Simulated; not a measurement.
**C₂H₅B₂F: one molecule under many settings**

How do the results and run time of C₂H₅B₂F respond when the settings are drawn wide?

Computed with an electronic-structure code, Gaussian basis. Level: the settings change from run to run.

### 1 The geometry

The geometry comes from an earlier relaxation with PBE0-D4 in a triple-zeta def2 set; it is a stationary point, not always the lowest conformer.

10 atoms, charge 0, spin multiplicity 1.

Atoms are counted from 1 here; the program's logs count them from 0.

Bond lengths: C1–C2 1.507 Å, C1–H6 1.094 Å, C1–H7 1.089 Å, C1–H8 1.094 Å, C2–B3 1.482 Å, C2–B4 1.714 Å, C2–H9 1.111 Å, B3–B4 1.514 Å, B3–H10 1.181 Å, B4–F5 1.305 Å. Angles: C2–C1–H6 111.0°, C2–C1–H7 110.2°, C2–C1–H8 111.0°, H6–C1–H7 108.7°, H6–C1–H8 107.2°, H7–C1–H8 108.7°, C1–C2–B3 128.4°, C1–C2–B4 175.5°, C1–C2–H9 106.6°, B3–C2–B4 56.0°, B3–C2–H9 125.0°, B4–C2–H9 69.0°, C2–B3–B4 69.8°, C2–B3–H10 130.3°, B4–B3–H10 159.9°, C2–B4–B3 54.2°, C2–B4–F5 128.7°, B3–B4–F5 177.1°.

Geometry (Å):

| atom | x (Å) | y (Å) | z (Å) |
| --- | --- | --- | --- |
| C1 | -0.80871 | -1.04579 | 0.45759 |
| C2 | -0.02378 | 0.13821 | -0.04461 |
| B3 | 1.44478 | 0.27384 | -0.19238 |
| B4 | 0.75239 | 1.53779 | -0.65784 |
| F5 | 0.21529 | 2.65360 | -1.07028 |
| H6 | -1.39186 | -0.78114 | 1.34460 |
| H7 | -0.13562 | -1.86240 | 0.71402 |
| H8 | -1.51492 | -1.39807 | -0.30000 |
| H9 | -0.76468 | 0.92828 | -0.28968 |
| H10 | 2.31020 | -0.49542 | 0.04156 |

### 2 PBE-QIDH/STO-3G

Set apart from the defaults: relativity set to scalar.

Input file in.yaml:

```yaml
crystal:
  periodic: [false, false, false]
  atoms:
    - {symbol: C, position_ang: [-0.808709, -1.045793, 0.457594]}
    - {symbol: C, position_ang: [-0.023776, 0.138211, -0.044607]}
    - {symbol: B, position_ang: [1.444784, 0.273842, -0.192379]}
    - {symbol: B, position_ang: [0.752392, 1.537789, -0.657837]}
    - {symbol: F, position_ang: [0.215288, 2.653598, -1.070283]}
    - {symbol: H, position_ang: [-1.391864, -0.781145, 1.344601]}
    - {symbol: H, position_ang: [-0.135615, -1.862401, 0.714021]}
    - {symbol: H, position_ang: [-1.514924, -1.398068, -0.299998]}
    - {symbol: H, position_ang: [-0.764678, 0.928284, -0.289678]}
    - {symbol: H, position_ang: [2.310202, -0.495420, 0.041565]}
basis:
  gaussian: {orbitals: STO-3G}
hamiltonian: {xc: {name: PBE-QIDH}, pseudopotentials: {relativity: scalar}}
```

Started as:

```sh
$ dft run in.yaml --threads 2 --pin off --events-out ev --progress --plain --max-ram 4352MiB
```

Standard output:

```text
Functional definition: PBE-QIDH
  name "PBE-QIDH"
  cite "Brémond, Sancho-García, Pérez-Jiménez & Adamo, J. Chem. Phys. 141, 031101 (2014) doi:10.1063/1.4890314"
  cite "Perdew, Burke & Ernzerhof, Phys. Rev. Lett. 77, 3865 (1996) doi:10.1103/PhysRevLett.77.3865"
  parameter a = 3^(-1/3)
  parameter c = 1/3
  exchange = (1 - a)*pbe_x + a*exact_x
  correlation = (1 - c)*pbe_c + c*(mp2_os + mp2_ss)
415 factors; integrals over basis functions are off by at most 1.1e-4 eV
mean field evaluation 1: about -6128.1042 eV, gradient 1.9e1 eV
mean field evaluation 2: about -6128.1696 eV, gradient 1.9e1 eV
mean field evaluation 4: about -6129.5424 eV, gradient 1.5e0 eV
mean field evaluation 8: about -6129.5524 eV, gradient 2.2e-2 eV
mean field evaluation 16: about -6129.5524 eV, gradient 2.9e-6 eV
mean field -6129.55239300 eV, -225.2568956830 hartree, gradient 2.9e-6 eV, S^2 0.000000; 0 other end points of the search recorded, 0 dependent functions left out
5 core orbitals not correlated: weight in the atoms' cores, before any rotation towards them, 1.000 or more for the frozen orbitals, at most 0.000 for the correlated occupied ones
reference -6129.55239936 eV, -225.2568959165 hartree; 13, 13 occupied and 12, 12 virtual orbitals, 415 factors
second order -7.41021882 eV of doubles, -0.00000000 eV of singles
Total energy: -6132.02247230 eV, -225.3476694227 hartree
Relativity: scalar
```

Run time: 0.85 s. Hardware: 2 threads of Arm Neoverse V1, shared host.

### 3 wB97/aug-pcseg-2

This run has coordinates scaled by 0.96, relativity set to none.

Input file in.yaml:

```yaml
crystal:
  periodic: [false, false, false]
  atoms:
    - {symbol: C, position_ang: [-0.776361, -1.003961, 0.439290]}
    - {symbol: C, position_ang: [-0.022825, 0.132683, -0.042823]}
    - {symbol: B, position_ang: [1.386993, 0.262889, -0.184684]}
    - {symbol: B, position_ang: [0.722297, 1.476278, -0.631523]}
    - {symbol: F, position_ang: [0.206676, 2.547454, -1.027471]}
    - {symbol: H, position_ang: [-1.336189, -0.749899, 1.290817]}
    - {symbol: H, position_ang: [-0.130190, -1.787905, 0.685460]}
    - {symbol: H, position_ang: [-1.454327, -1.342145, -0.287998]}
    - {symbol: H, position_ang: [-0.734091, 0.891153, -0.278091]}
    - {symbol: H, position_ang: [2.217793, -0.475603, 0.039902]}
basis:
  gaussian: {orbitals: aug-pcseg-2}
hamiltonian: {xc: {name: wB97}, pseudopotentials: {relativity: none}}
```

Launched as before.

Standard output, cut to the lines that bear on the results:

```text
Functional definition: wB97
  name "wB97"
  cite "Chai & Head-Gordon, J. Chem. Phys. 128, 084106 (2008) doi:10.1063/1.2834918"
  cite "Becke, J. Chem. Phys. 107, 8554 (1997) doi:10.1063/1.475007"
[...]
  # The coefficients of nought are those of the uniform gas.
[...]
      + integral(e_c_pw_opposite_spin*poly(b97_u_opposite, 1, cos1, cos2, cos3, cos4))
1300 factors; their error is unknown
801 factors; integrals over basis functions are off by at most 2.6e-5 eV
[...]
mean field -6224.97650427 eV, -228.7636670913 hartree, gradient 3.4e-5 eV, S^2 0.000000; 0 other end points of the search recorded, 0 dependent functions left out
reference -6224.97648773 eV, -228.7636664833 hartree; 18, 18 occupied and 327, 327 virtual orbitals, 1300 factors
Total energy: -6224.97648773 eV, -228.7636664833 hartree
```

It took 23 s on 2 threads of Arm Neoverse V1, shared host; peak memory 1.1 GiB.

### 4 revPBE0/cc-pVTZ-DK

Options: D3(BJ) dispersion.

Input file in.yaml:

```yaml
crystal:
  periodic: [false, false, false]
  atoms:
    - {symbol: C, position_ang: [-0.808709, -1.045793, 0.457594]}
    - {symbol: C, position_ang: [-0.023776, 0.138211, -0.044607]}
    - {symbol: B, position_ang: [1.444784, 0.273842, -0.192379]}
    - {symbol: B, position_ang: [0.752392, 1.537789, -0.657837]}
    - {symbol: F, position_ang: [0.215288, 2.653598, -1.070283]}
    - {symbol: H, position_ang: [-1.391864, -0.781145, 1.344601]}
    - {symbol: H, position_ang: [-0.135615, -1.862401, 0.714021]}
    - {symbol: H, position_ang: [-1.514924, -1.398068, -0.299998]}
    - {symbol: H, position_ang: [-0.764678, 0.928284, -0.289678]}
    - {symbol: H, position_ang: [2.310202, -0.495420, 0.041565]}
basis:
  gaussian: {orbitals: cc-pVTZ-DK}
hamiltonian: {xc: {name: revPBE0}, dispersion: d3bj}
```

Launched as before.

Standard output, cut to the lines that bear on the results:

```text
Functional definition: revPBE0
  name "revPBE0"
  cite "Zhang & Yang, Phys. Rev. Lett. 80, 890 (1998) doi:10.1103/PhysRevLett.80.890"
  cite "Adamo & Barone, J. Chem. Phys. 110, 6158 (1999) doi:10.1063/1.478522"
  cite "Perdew, Burke & Ernzerhof, Phys. Rev. Lett. 77, 3865 (1996) doi:10.1103/PhysRevLett.77.3865"
[...]
1220 factors; their error is unknown
[...]
mean field -6227.39095684 eV, -228.8523965868 hartree, gradient 2.3e-5 eV, S^2 0.000000; 0 other end points of the search recorded, 0 dependent functions left out
reference -6227.39099477 eV, -228.8523979807 hartree; 18, 18 occupied and 202, 202 virtual orbitals, 1220 factors
Total energy: -6227.75520061 eV, -228.8657822984 hartree
Relativity: scalar
```

Run time: 3.5 s. Hardware: 2 threads of Arm Neoverse V1, shared host.

### 5 wB97M-V/6-31G

Options: density fitting with def2-universal-jkfit.

Changes to in.yaml since step 4:

```diff
@@ -14,3 +14,3 @@
 basis:
-  gaussian: {orbitals: cc-pVTZ-DK}
-hamiltonian: {xc: {name: revPBE0}, dispersion: d3bj}
+  gaussian: {orbitals: 6-31G, fitting: {mean_field: def2-universal-jkfit}}
+hamiltonian: {xc: {name: wB97M-V}}
```

Launched as before.

Standard output, cut to the lines that bear on the results:

```text
Functional definition: wB97M-V
  name "wB97M-V"
  cite "Mardirossian & Head-Gordon, J. Chem. Phys. 144, 214110 (2016) doi:10.1063/1.4952647"
  cite "Becke, J. Chem. Phys. 107, 8554 (1997) doi:10.1063/1.475007"
  cite "Vydrov & Van Voorhis, J. Chem. Phys. 133, 244103 (2010) doi:10.1063/1.3521275"
  # Of w^i u^j: cxij and so on, Table III.
[...]
  gx(w, u) = 1 - cx + cx01*u + cx10*w
  gss(w, u) = css00 + css04*u^4 + css10*w + css20*w^2 + css43*w^4*u^3
  gos(w, u) = cos00 + cos10*w + (cos20 + cos21*u)*w^2 + (cos60 + cos61*u)*w^6
[...]
      + integral(e_c_pw_mod_opposite_spin*gos(b97_w_opposite, b97_u_opposite)) + vv10(b, c)
467 factors; integrals over basis functions are off by at most 4.2e-2 eV
467 factors; integrals over basis functions are off by at most 3.6e-7 eV
[...]
mean field -6219.82446068 eV, -228.5743329815 hartree, gradient 1.9e-5 eV, S^2 0.000000; 0 other end points of the search recorded, 0 dependent functions left out
reference -6219.82449072 eV, -228.5743340855 hartree; 18, 18 occupied and 37, 37 virtual orbitals, 467 factors
Total energy: -6219.82449072 eV, -228.5743340855 hartree
```

Wall time 3.8 s (2 threads of Arm Neoverse V1, shared host).

### 6 PBE-QIDH/def2-TZVP

Set apart from the defaults: high accuracy.

Changes to in.yaml since step 5:

```diff
@@ -14,3 +14,4 @@
 basis:
-  gaussian: {orbitals: 6-31G, fitting: {mean_field: def2-universal-jkfit}}
-hamiltonian: {xc: {name: wB97M-V}}
+  gaussian: {orbitals: def2-TZVP}
+hamiltonian: {xc: {name: PBE-QIDH}}
+accuracy: high
```

The command is unchanged.

Standard output, cut to the lines that bear on the results:

```text
Functional definition: PBE-QIDH
  name "PBE-QIDH"
  cite "Brémond, Sancho-García, Pérez-Jiménez & Adamo, J. Chem. Phys. 141, 031101 (2014) doi:10.1063/1.4890314"
  cite "Perdew, Burke & Ernzerhof, Phys. Rev. Lett. 77, 3865 (1996) doi:10.1103/PhysRevLett.77.3865"
[...]
3298 factors; integrals over basis functions are off by at most 3.9e-9 eV
[...]
mean field -6210.51639817 eV, -228.2322679936 hartree, gradient 3.9e-8 eV, S^2 0.000000; 0 other end points of the search recorded, 0 dependent functions left out
5 core orbitals not correlated: weight in the atoms' cores, before any rotation towards them, 1.000 or more for the frozen orbitals, at most 0.000 for the correlated occupied ones
reference -6210.51639946 eV, -228.2322680409 hartree; 13, 13 occupied and 167, 167 virtual orbitals, 3298 factors
second order -23.82737056 eV of doubles, -0.00000000 eV of singles
Total energy: -6218.45885631 eV, -228.5241479466 hartree
```

It took 20 s on 2 threads of Arm Neoverse V1, shared host; peak memory 0.91 GiB.

### 7 B97/aug-cc-pVDZ

Options: unrestricted orbitals, atoms shaken by 0.15 Å.

Input file in.yaml:

```yaml
crystal:
  periodic: [false, false, false]
  atoms:
    - {symbol: C, position_ang: [-0.831002, -1.102734, 0.556878]}
    - {symbol: C, position_ang: [0.203337, 0.025278, 0.094274]}
    - {symbol: B, position_ang: [1.111217, 0.064435, -0.264562]}
    - {symbol: B, position_ang: [0.840836, 1.464829, -0.903988]}
    - {symbol: F, position_ang: [0.252651, 2.463748, -0.795046]}
    - {symbol: H, position_ang: [-1.301402, -0.477205, 1.649477]}
    - {symbol: H, position_ang: [-0.154681, -1.992991, 0.755910]}
    - {symbol: H, position_ang: [-1.413020, -1.343865, -0.539652]}
    - {symbol: H, position_ang: [-0.570226, 1.039352, -0.161772]}
    - {symbol: H, position_ang: [2.510920, -0.637114, 0.044773]}
basis:
  gaussian: {orbitals: aug-cc-pVDZ}
magnetization: {spin_polarized: true, initial_magnetization: 0}
hamiltonian: {xc: {name: B97}}
output: {forces: true}
```

The command is unchanged.

Standard output, cut to the lines that bear on the results:

```text
Functional definition: B97
  name "B97"
  cite "Becke, J. Chem. Phys. 107, 8554 (1997) doi:10.1063/1.475007"
[...]
      + integral(e_c_pw_opposite_spin*poly(b97_u_opposite, cos0, cos1, cos2))
1358 factors; their error is unknown
[...]
mean field -6207.24946590 eV, -228.1122104471 hartree, gradient 9.9e-6 eV, S^2 0.000000; 0 other end points of the search recorded, 0 dependent functions left out
[...]
reference -6207.24953015 eV, -228.1122128082 hartree; 18, 18 occupied and 142, 142 virtual orbitals, 1358 factors
Total energy: -6207.24953015 eV, -228.1122128082 hartree
Atom 0 at    -0.831002    -1.102734     0.556878 Å, force     0.342681     2.086971     0.391421 eV/Å
Atom 1 at     0.203337     0.025278     0.094274 Å, force   -66.897138    -1.484607    22.768186 eV/Å
Atom 2 at     1.111217     0.064435    -0.264562 Å, force    68.735986     1.176658   -24.085883 eV/Å
Atom 3 at     0.840836     1.464829    -0.903988 Å, force     4.907095    -8.293853     0.801292 eV/Å
Atom 4 at     0.252651     2.463748    -0.795046 Å, force    -4.231013    10.523171    -0.843370 eV/Å
Atom 5 at    -1.301402    -0.477205     1.649477 Å, force     0.422290    -2.810670    -3.466345 eV/Å
Atom 6 at    -0.154681    -1.992991     0.755910 Å, force    -1.053080     0.705441     0.338611 eV/Å
Atom 7 at    -1.413020    -1.343865    -0.539652 Å, force     0.669462     0.764871     3.615919 eV/Å
Atom 8 at    -0.570226     1.039352    -0.161772 Å, force     0.098595    -3.702203     1.473173 eV/Å
Atom 9 at     2.510920    -0.637114     0.044773 Å, force    -2.994879     1.034221    -0.993004 eV/Å
Dipole moment:    -0.435403     0.454892    -0.231150 e Å
```

It took 18 s on 2 threads of Arm Neoverse V1, shared host; peak memory 0.55 GiB.

Largest force 72.843 eV/Å, dipole 3.22 D, ⟨S²⟩ 0.000.

(Continued in part 2 of 2.)
